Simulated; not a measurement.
# VOs: first runs of a series

What state does VOs reach in the cell shown? Runs: free moments from the typed start. The session runs PAW.

Program: an electronic-structure code. Level of theory: DFT, LDA, PAW with the program's default frozen-core files, scalar-relativistic. These are calculated values, not measurements.

## Step 1: The structure to begin with

Symmetry: Pm-3m, No. 221, cubic system. The conventional cell has a = 3.017 Å, b = 3.017 Å, c = 3.017 Å, α = 90.00°, β = 90.00°, γ = 90.00°. V (site symmetry m-3m) is surrounded by 8 Os at 2.61 Å. Around Os (site symmetry m-3m) lie 8 V at 2.61 Å.

Coordinates:

```cif
data_structure
_symmetry_space_group_name_H-M 'Pm-3m'
_symmetry_Int_Tables_number 221
_cell_length_a 3.0166
_cell_length_b 3.0166
_cell_length_c 3.0166
_cell_angle_alpha 90.000
_cell_angle_beta 90.000
_cell_angle_gamma 90.000
_cell_volume 27.45
loop_
_atom_site_label
_atom_site_type_symbol
_atom_site_symmetry_multiplicity
_atom_site_Wyckoff_symbol
_atom_site_fract_x
_atom_site_fract_y
_atom_site_fract_z
_atom_site_occupancy
V1 V 1 a 0.00000 0.00000 0.00000 1
Os1 Os 1 b 0.50000 0.50000 0.50000 1
```

The file gives the conventional cell by its symmetry; the runs use the cell typed in the input.

Atoms are numbered in the order of the input: V1, Os2.

## Step 2: Free moments from the typed start, PAW

input.yaml

```yaml
crystal:
  lattice:
    - [3.01657359, 0.0, 0.0]
    - [0.0, 3.01657359, 0.0]
    - [0.0, 0.0, 3.01657359]
  atoms:
    - { symbol: V, position: [0.0, 0.0, 0.0], spin: 2.0 }
    - { symbol: Os, position: [0.5, 0.5, 0.5] }
magnetization:
  spin_polarized: true
kpoints:
  mp_grid: { grid: [10, 10, 10] }
scf:
  occupations: { method: fermi_dirac, width: 0.03 }
  lower_state_search: "off"
hamiltonian:
  xc: lda
  pseudopotentials: { kind: paw }
output:
  forces: true
  stress: true
  eigenvalues: true
  write_density: true
  write_potential: true
  elf: true
  volumetric_format: npy
```

Command:

```bash
dft run input.yaml --threads 2 --pin off --max-ram 4096MiB --backend cpu --events-out ev --progress --plain --runs-dir out
```

The program printed:

```text
Engine: dft
Pseudopotentials: kind: paw
Pseudopotential: V, paw, valence charge 13, recommended cutoff 420 eV (normal)
Pseudopotential: Os, paw, valence charge 16, recommended cutoff 420 eV (normal)
Functional definition: SPW92
  exchange = slater_x
  correlation = pw_c
Crystal: 2 atoms, lattice volume = 27.450 Å³
Basis set: ecut = 420 eV, 515 PW (Γ)
Bands: 20, of which v1, the nominal top of the filled ones, is band 15 counted from 1 (14 counted from 0)
Symmetry: 48 space group operations
Space group: Pm-3m (ITA 221), of the structure as read, at distance tolerance 3.0e-5 Å
Magnetic group: BNS 221.92 (UNI 1594), of the structure as read, at distance tolerance 3.0e-5 Å
k-points: 56 of 1000
Non-local potential: V, projectors of the file, l = 0: 3, l = 1: 2, l = 2: 3, l = 3: 1
Non-local potential: Os, projectors of the file, l = 0: 3, l = 1: 2, l = 2: 2, l = 3: 1
PAW form: soft (Blöchl's): semilocal exchange-correlation on the pseudo side does not see the compensation charge
PAW frozen core: V, regenerated for the run's functional, and the local potential with it (the file was generated under x = pbe(κ = 0.804, μ = 0.2195149727645171), c = pbe(β = 0.06672455060314922))
PAW frozen core: Os, regenerated for the run's functional, and the local potential with it (the file was generated under x = pbe(κ = 0.804, μ = 0.2195149727645171), c = pbe(β = 0.06672455060314922))
PAW one-centre angular grid: V, 590 points (default); XC on 64 Gauss nodes
PAW one-centre angular grid: Os, 590 points (default); XC on 64 Gauss nodes
Initial density: superposition of atomic densities (chi_scale 0.1, normalization cell)
Starting moments: Σ|m| = 2 μB on 1 of 2 sites
Initial wavefunctions: pseudopotential atomic-orbital guess
Functional: x = slater, c = lda
SCF iter   1: F=—  HF=-13979.538644 eV  |F-HF|=—  |Δ(HF+E_count)|=         —  Δρ=1.01e-1 (↑1.01e-1 ↓4.96e-2)  dr2=1.50e0  dr2_m=1.13e0  M=0.835 μB ∫|m|=1.087 μB  β_m=0.30  ethr=3.10e-3  ⟨swp⟩=4.5  Hψ=8569  notcnv=0
preconditioner: auto → none  [metal: Δε(μ)=0.004 eV  Ē_g=6.202 eV  σ=0.030 eV  W_gap=0.03  n_scr=6 (ndim 8)  ℏωp=25.6 eV  f_vac=0.000  D(μ)=1.70/eV (n_scr^D=18)  sad-step TF]
SCF iter   2: F=—  HF=-13979.338646 eV  |F-HF|=—  |Δ(HF+E_count)|=   2.00e-1  Δρ=6.24e-2 (↑6.24e-2 ↓4.35e-2)  dr2=5.96e-1  dr2_m=5.51e-1  M=0.835 μB ∫|m|=1.066 μB  β_m=0.30  ethr=3.10e-3  ⟨swp⟩=2.0  Hψ=3654  notcnv=0  defer=77
SCF iter   3: F=—  HF=-13979.297938 eV  |F-HF|=—  |Δ(HF+E_count)|=   4.07e-2  Δρ=5.54e-2 (↑5.54e-2 ↓2.36e-2)  dr2=8.91e-1  dr2_m=3.23e-1  M=0.829 μB ∫|m|=0.996 μB  β_m=0.30  ethr=2.06e-3  ⟨swp⟩=2.0  Hψ=3426  notcnv=0  defer=77
SCF iter   4: F=—  HF=-13979.234484 eV  |F-HF|=—  |Δ(HF+E_count)|=   6.35e-2  Δρ=2.81e-2 (↑2.30e-2 ↓2.81e-2)  dr2=1.07e-2  dr2_m=1.58e-1  M=0.803 μB ∫|m|=0.984 μB  β_m=0.30  ethr=2.06e-3  ⟨swp⟩=2.0  Hψ=3536  notcnv=0  defer=45
SCF iter   5: F=—  HF=-13979.256184 eV  |F-HF|=—  |Δ(HF+E_count)|=   2.17e-2  Δρ=2.24e-2 (↑2.24e-2 ↓1.95e-2)  dr2=3.33e-3  dr2_m=1.10e-1  M=0.758 μB ∫|m|=0.918 μB  β_m=0.30  ethr=3.70e-5  ⟨swp⟩=2.1  Hψ=3968  notcnv=0  defer=45
SCF iter   6: F=—  HF=-13979.269245 eV  |F-HF|=—  |Δ(HF+E_count)|=   1.31e-2  Δρ=1.73e-2 (↑1.65e-2 ↓1.73e-2)  dr2=5.15e-4  dr2_m=7.18e-2  M=0.725 μB ∫|m|=0.872 μB  β_m=0.30  ethr=1.15e-5  ⟨swp⟩=1.5  Hψ=3215  notcnv=0  defer=45
SCF iter   7: F=—  HF=-13979.278307 eV  |F-HF|=—  |Δ(HF+E_count)|=   9.06e-3  Δρ=1.42e-2 (↑1.42e-2 ↓1.40e-2)  dr2=4.69e-5  dr2_m=5.02e-2  M=0.691 μB ∫|m|=0.825 μB  β_m=0.30  ethr=1.78e-6  ⟨swp⟩=2.0  Hψ=3842  notcnv=0  defer=45
SCF iter   8: F=—  HF=-13979.284501 eV  |F-HF|=—  |Δ(HF+E_count)|=   6.19e-3  Δρ=1.21e-2 (↑1.21e-2 ↓1.21e-2)  dr2=1.63e-5  dr2_m=3.71e-2  M=0.655 μB ∫|m|=0.781 μB  β_m=0.30  ethr=1.62e-7  ⟨swp⟩=2.1  Hψ=3800  notcnv=0  defer=45
SCF iter   9: F=—  HF=-13979.289177 eV  |F-HF|=—  |Δ(HF+E_count)|=   4.68e-3  Δρ=1.07e-2 (↑1.06e-2 ↓1.07e-2)  dr2=4.54e-6  dr2_m=2.86e-2  M=0.619 μB ∫|m|=0.738 μB  β_m=0.30  ethr=5.63e-8  ⟨swp⟩=2.4  Hψ=3956  notcnv=0  defer=45
SCF iter  10: F=—  HF=-13979.292915 eV  |F-HF|=—  |Δ(HF+E_count)|=   3.74e-3  Δρ=9.68e-3 (↑9.68e-3 ↓9.54e-3)  dr2=5.33e-6  dr2_m=2.32e-2  M=0.582 μB ∫|m|=0.696 μB  β_m=0.30  ethr=1.57e-8  ⟨swp⟩=2.8  Hψ=3969  notcnv=0  defer=45
Mixer restart at iter 10: flushing history
spin-set hold released at iteration 10 (site moments contracting): the magnetisation degrees of freedom join the quasi-Newton model from the next iteration; the mixer history was flushed
SCF iter  11: F=—  HF=-13979.296040 eV  |F-HF|=—  |Δ(HF+E_count)|=   3.12e-3  Δρ=8.80e-3 (↑8.80e-3 ↓8.79e-3)  dr2=2.43e-5  dr2_m=1.95e-2  M=0.546 μB ∫|m|=0.656 μB  β_m=0.21  ethr=1.57e-8  ⟨swp⟩=2.7  Hψ=3942  notcnv=0  defer=45
SCF iter  12: F=—  HF=-13979.305863 eV  |F-HF|=—  |Δ(HF+E_count)|=   9.82e-3  Δρ=8.52e-3 (↑8.52e-3 ↓4.70e-3)  dr2=9.17e-3  dr2_m=1.05e-2  M=0.422 μB ∫|m|=0.513 μB  β_m=0.31  ethr=1.57e-8  ⟨swp⟩=3.3  Hψ=4929  notcnv=0  defer=45
SCF iter  13: F=—  HF=-13979.313757 eV  |F-HF|=—  |Δ(HF+E_count)|=   7.89e-3  Δρ=2.54e-3 (↑2.54e-3 ↓1.57e-3)  dr2=2.31e-4  dr2_m=9.72e-4  M=0.204 μB ∫|m|=0.260 μB  β_m=0.58  ethr=1.57e-8  ⟨swp⟩=3.7  Hψ=5415  notcnv=0  defer=45
SCF iter  14: F=—  HF=-13979.315326 eV  |F-HF|=—  |Δ(HF+E_count)|=   1.57e-3  Δρ=1.51e-3 (↑1.47e-3 ↓1.51e-3)  dr2=1.44e-4  dr2_m=5.22e-4  M=0.138 μB ∫|m|=0.178 μB  β_m=0.79  ethr=1.57e-8  ⟨swp⟩=2.9  Hψ=4650  notcnv=0  defer=44
SCF iter  15: F=—  HF=-13979.316769 eV  |F-HF|=—  |Δ(HF+E_count)|=   1.44e-3  Δρ=6.07e-4 (↑5.15e-4 ↓6.07e-4)  dr2=8.80e-5  dr2_m=5.42e-5  M=0.023 μB ∫|m|=0.029 μB  β_m=0.89  ethr=1.57e-8  ⟨swp⟩=3.1  Hψ=4914  notcnv=0  defer=43
SCF iter  16: F=—  HF=-13979.316848 eV  |F-HF|=—  |Δ(HF+E_count)|=   7.90e-5  Δρ=3.12e-4 (↑3.12e-4 ↓3.03e-4)  dr2=8.16e-5  dr2_m=2.07e-6  M=0.002 μB ∫|m|=0.002 μB  β_m=0.76  ethr=1.57e-8  ⟨swp⟩=2.9  Hψ=4682  notcnv=0  defer=42
SCF iter  17: F=—  HF=-13979.316818 eV  |F-HF|=—  |Δ(HF+E_count)|=   3.02e-5  Δρ=6.78e-5 (↑6.78e-5 ↓4.26e-5)  dr2=2.23e-6  dr2_m=3.80e-7  M=-0.001 μB ∫|m|=0.002 μB  β_m=0.80  ethr=1.57e-8  ⟨swp⟩=2.3  Hψ=3900  notcnv=0  defer=42
iter 18 did not close the SCF: its close was put off for a magnetic moment that had not settled (scf_convergence_deferred on its scf_iter line)
SCF iter  18: F=-13979.316818 eV  HF=-13979.316818 eV  |F-HF|=3.04e-8  |Δ(HF+E_count)|=   6.74e-9  Δρ=1.28e-5 (↑1.01e-5 ↓1.28e-5)  dr2=5.87e-8  dr2_m=2.54e-8  M=-0.000 μB ∫|m|=0.000 μB  β_m=0.85  ethr=3.45e-10  ⟨swp⟩=6.9  Hψ=12444  notcnv=0
iter 19 did not close the SCF: its close was put off for a magnetic moment that had not settled (scf_convergence_deferred on its scf_iter line)
SCF iter  19: F=-13979.316818 eV  HF=-13979.316818 eV  |F-HF|=8.73e-11  |Δ(HF+E_count)|=   1.98e-8  Δρ=2.77e-6 (↑1.76e-6 ↓2.77e-6)  dr2=5.09e-10  dr2_m=1.20e-9  M=-0.000 μB ∫|m|=0.000 μB  β_m=0.92  ethr=2.02e-10  ⟨swp⟩=4.7  Hψ=10120  notcnv=0
iter 20 did not close the SCF: its close was put off for a magnetic moment that had not settled (scf_convergence_deferred on its scf_iter line)
SCF iter  20: F=-13979.316818 eV  HF=-13979.316818 eV  |F-HF|=7.28e-12  |Δ(HF+E_count)|=   2.40e-9  Δρ=5.04e-7 (↑3.83e-7 ↓5.04e-7)  dr2=1.62e-11  dr2_m=4.04e-11  M=-0.000 μB ∫|m|=0.000 μB  β_m=0.89  ethr=1.76e-12  ⟨swp⟩=3.9  Hψ=10046  notcnv=0
SCF iter  21: F=-13979.316818 eV  HF=-13979.316818 eV  |F-HF|=9.09e-11  |Δ(HF+E_count)|=  8.37e-11  Δρ=2.54e-7 (↑2.54e-7 ↓2.43e-7)  dr2=9.54e-11  dr2_m=7.42e-14  M=0.000 μB ∫|m|=0.000 μB  ethr=1.00e-12  ⟨swp⟩=3.3  Hψ=8862  notcnv=0
WARN: the starting moments were not kept: the SCF closed with an absolute magnetisation of 8.9e-7 μB, where they sum to 2 μB in size (1 site). That is at most 0.1 of that sum. Measured as dr2_m measures the in/out step, that magnetisation stands 5.3e-13 eV from none, at or under the dr2_threshold of 1.0e-7 eV: it is no larger than a step whose dr2_m would equal this threshold. The system may hold no moment; this SCF shows only that its start led to no more than that. To try another start: raise the starting moments (crystal.atoms[].spin, magnetization.per_species, magnetization.initial_magnetization, or on a non-collinear deck that types none of these the spinor_matrix: blocks that start its atoms; where the total moment is fixed, keep their sum and leave initial_magnetization as it is; typed ones take the place of any that the run laid by itself, positive ones on a crystal's lanthanoids without a Hubbard term where scf.initial_density.shell_occupations: [] is typed) or, if the notice of its spin-set hold's release reads "site moments contracting" or "site moments show no strong build", lengthen the hold (scf.mixing.spin_hold: { on: { confirm: 4 } }). Each may lead to a state that holds a moment. A second SCF, from the converged charge density, with the starting moments and any scf.initial_density.shell_occupations laid on it anew, would have followed, and was not run: the deck does not ask for one (magnetization.retry_lost_moments is false, the default). To let it run, set magnetization.retry_lost_moments: true and run the deck again, where that key's refused combinations let it; where memory then withholds it, that run's warning says so.
SCF 1 converged in 21 iterations: F = -13979.316818 eV  dr2 = 9.54e-11
SCF converged after 21 iterations
Magnetization: 0.0000 μB (14.5000 up, 14.5000 down)
Absolute magnetization: 0.0000 μB (∫|ρ↑−ρ↓|, with the PAW one-centre terms)
Spin contamination: 0.0000 ħ² per cell (⟨S²⟩ above its minimum at these occupations)
Per-site moments (μB) at R_I (Å): [(7.535827763998958e-7, 1.077627111546655), (-4.4770454735444756e-8, 1.077627111546655)]
Free energy (F): -13979.316818 eV
Harris-Foulkes:  -13979.316818 eV  (|F-HF|=9.09e-11)
Internal energy: -13979.309327 eV  (E = F + TS)
E sigma→0 (E₀):  -13979.313073 eV
Entropy (-TS):   -0.007491 eV (-3.745 meV/atom)
Fermi energy:    21.582573 eV
--- Per-component energies (eV) ---
  E_band       = -229.361660
  E_kinetic    = 897.646633
  E_local      = -1698.411239  (includes V_loc(G=0)·N_el)
  E_nonlocal   = -37.399941
  E_hartree    = 735.144633
  E_xc         = -394.675239
  E_vxc        = -449.120498  (∫ρ·V_xc dr)
  E_paw        = -9808.016707  (= ΣΔE_a)
  E_vpaw       = -412.366158  (= ΣTr[D̂ρ^β])
  E_aug_tail   = 0.000172  (compensation charges beyond the density's cutoff)
  E_ewald      = -3674.306523
  E_core_change = 0.708884  (= ΣΔE_core)
  E_smearing   = -0.007491  (= −TS)
  E_closure    = 0.000000  (closes the sum)
  Σ components = -13979.316818   (vs F -13979.316818, Δ=0.00e0)
--- Forces (eV/Å), atoms counted from 1 ---
  atom   1  V     -0.00000000     0.00000000     0.00000000
  atom   2  Os     0.00000000     0.00000000     0.00000000
  max |Σ_I F_I| component: 6.30e-29 eV/Å
--- Stress (GPa, compression-positive) ---
      -14.457166       0.000000       0.000000
        0.000000     -14.457166       0.000000
        0.000000       0.000000     -14.457166
  P = ⅓ Tr σ = -14.4572 GPa (-144.572 kbar)
--- Band table (eV; the first three rows and the last of 112) ---
  k-point 0 ↑: bands = ["-65.0802", "-42.6268", "-24.3826", "-24.3826", "-24.3826", "-16.7040", "-16.7040", "-16.7040", "12.1460", "15.4483", "15.4483", "19.4940", "19.4940", "19.4940", "22.3484", "22.3484", "24.1417", "24.1417", "24.1417", "30.1902"]
  k-point 1 ↑: bands = ["-65.0794", "-42.6256", "-24.3994", "-24.3801", "-24.3801", "-16.7226", "-16.7051", "-16.7051", "12.3709", "15.5561", "15.6190", "19.4617", "19.4617", "19.5821", "22.1412", "22.4235", "23.7037", "23.7037", "24.0080", "29.3813"]
  k-point 2 ↑: bands = ["-65.0775", "-42.6226", "-24.4433", "-24.3735", "-24.3735", "-16.7711", "-16.7078", "-16.7078", "13.0038", "15.8697", "16.0867", "19.3880", "19.3880", "19.8397", "21.5731", "22.6257", "22.7986", "22.7986", "23.6324", "27.6374"]
  k-point 55 ↓: bands = ["-65.0577", "-42.5818", "-24.5272", "-24.5272", "-24.5272", "-16.8621", "-16.8621", "-16.8621", "17.0185", "17.0185", "17.0185", "19.1982", "19.1982", "19.1982", "22.5251", "22.5251", "23.0669", "23.0669", "28.6356", "30.5495"]
```

Wall time 5 s (2 threads of Arm Neoverse V2, shared host); peak memory 0.33 GiB.

Result: total moment 0.00 μB; site moments V1 0.00, Os2 0.00 μB; pressure -14.46 GPa; no gap.

Density in the ac plane at y = 0.000 (fractional), which holds V.

Values in e/Å³, 12 rows by 12 columns:
```
12.78  9.71  4.42  1.04  0.36  0.24  0.23  0.24  0.36  1.04  4.42  9.71
 5.86  4.42  2.05  0.61  0.32  0.26  0.25  0.26  0.32  0.61  2.05  4.42
 1.31  1.04  0.61  0.36  0.30  0.28  0.27  0.28  0.30  0.36  0.61  1.04
 0.38  0.36  0.32  0.30  0.29  0.30  0.30  0.30  0.29  0.30  0.32  0.36
 0.24  0.24  0.26  0.28  0.30  0.31  0.32  0.31  0.30  0.28  0.26  0.24
 0.22  0.23  0.25  0.27  0.30  0.32  0.33  0.32  0.30  0.27  0.25  0.23
 0.24  0.24  0.26  0.28  0.30  0.31  0.32  0.31  0.30  0.28  0.26  0.24
 0.38  0.36  0.32  0.30  0.29  0.30  0.30  0.30  0.29  0.30  0.32  0.36
 1.31  1.04  0.61  0.36  0.30  0.28  0.27  0.28  0.30  0.36  0.61  1.04
 5.86  4.42  2.05  0.61  0.32  0.26  0.25  0.26  0.32  0.61  2.05  4.42
12.78  9.71  4.42  1.04  0.36  0.24  0.23  0.24  0.36  1.04  4.42  9.71
16.72 12.78  5.86  1.31  0.38  0.24  0.22  0.24  0.38  1.31  5.86 12.78
```
Columns run along a and rows up along c, over one cell in 12 and 12 even steps from the bottom left corner. Atoms in the plane (fractional): V at (0.00, 0.00).

ELF in the same plane.

Ten even steps from ' ' (0.11) to '@' (0.76):
```
@@@@@@@@%%**--..    ..::--::..    ..--**%%@@@@@@
@@@@@@@@##++::      ..::--::..      ::++##@@@@@@
@@@@%%%%**--..    ..::--==--::..    ..--**%%%%@@
####**++--::    ..::--======--::..    ::--++**##
----::....    ..::--====++====--::..    ....::--
          ....::--====++++++====--::....        
        ..::----====++++++++++====----::..      
    ....::--======++++++==++++++======--::....  
..::::----====++++++==========++++++====----::::
::------====++++++++==========++++++++====------
..::::----====++++++==========++++++====----::::
    ....::--======++++++==++++++======--::....  
        ..::----====++++++++++====----::..      
          ....::--====++++++====--::....        
----::....    ..::--====++====--::..    ....::--
####**++--::    ..::--======--::..    ::--++**##
@@@@%%%%**--..    ..::--==--::..    ..--**%%%%@@
@@@@@@@@##++::      ..::--::..      ::++##@@@@@@
@@@@@@@@%%**--..    ..::--::..    ..--**%%@@@@@@
%%@@@@@@@@**--..    ..::::::..    ..--**@@@@@@@@
```
Columns run along a and rows up along c, over one cell in 24 and 20 even steps from the bottom left corner. Atoms in the plane (fractional): V at (0.00, 0.00).

Both are smooth PAW fields of the valence electrons: close to the nuclei they are not physical.

## Step 3: Summary of results

```
                               quantity                                                  value
free moments from the typed start (PAW)  pressure -14.46 GPa; largest moment 0.00 μB; gap none
```

This start lost its moments, so the planned magnetic runs were dropped; another start might keep them. Bands cross the Fermi level: the crystal is a metal at this level. Spin-orbit coupling is left out; with elements this heavy it shifts bands and gaps by tenths of an eV or more.
